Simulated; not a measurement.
Crystal: MnCo.

```
Co Mn
1.0
     2.85360    0.00000    0.00000
     0.00000    2.85360    0.00000
     0.00000    0.00000    2.85360
Co Mn
1 1
Direct
  0.50000 0.50000 0.50000
  0.00000 0.00000 0.00000
```

The cell comes from a database or a generator and needn't be the stable form of this composition.

```yaml
Program: an electronic-structure code
Task: single point
Functional: PBE
Potentials_or_basis: built-in PAW
Cutoff: "420 eV (not typed: the program's choice for these potentials)"
k_mesh: 9 × 9 × 9
Occupations: fermi-dirac, width 0.05 eV
Spin: collinear spin, ferromagnetic start
Starting_moments: "[2.0, 4.0] μB"
```

On this cell: pressure -0.1 GPa; largest force zero by symmetry; net moment 4.03 μB per cell; site moments Co +1.24; Mn +2.76 μB; band gap on the k mesh none (metal or under the smearing width).

The same run follows on a disturbed copy (atoms moved at random, drawn with an rms of 0.05 Å):

```
Co Mn
1.0
     2.85360    0.00000    0.00000
     0.00000    2.85360    0.00000
     0.00000    0.00000    2.85360
Co Mn
1 1
Cartesian
  1.4243 1.4393 1.3984
  -0.0262 0.0121 -0.0093
```

**Question.** What changes?

**Answer.** The energy (extrapolated to zero smearing) moves by +1.7 meV/atom; pressure -0.1 GPa; largest force 0.219 eV/Å; net moment 4.03 μB per cell; site moments Co +1.24; Mn +2.76 μB; band gap on the k mesh none (metal or under the smearing width).

Forces on the atoms (eV/Å):
```
Co  -0.171 -0.003  0.138
Mn   0.171  0.003 -0.138
```

Cost: of two timed runs behind this (PBE single point; inputs of 2 atoms), the shorter took 2.5 s of wall time and the longer 30 s, on 2 threads of Arm Neoverse V2. Launch command: `dft run input.yaml --threads 2 --pin off --max-ram 5120MiB --backend cpu --events-out ev --progress --plain --runs-dir out`. The hosts were shared, so the times are rough. The program was a development build.
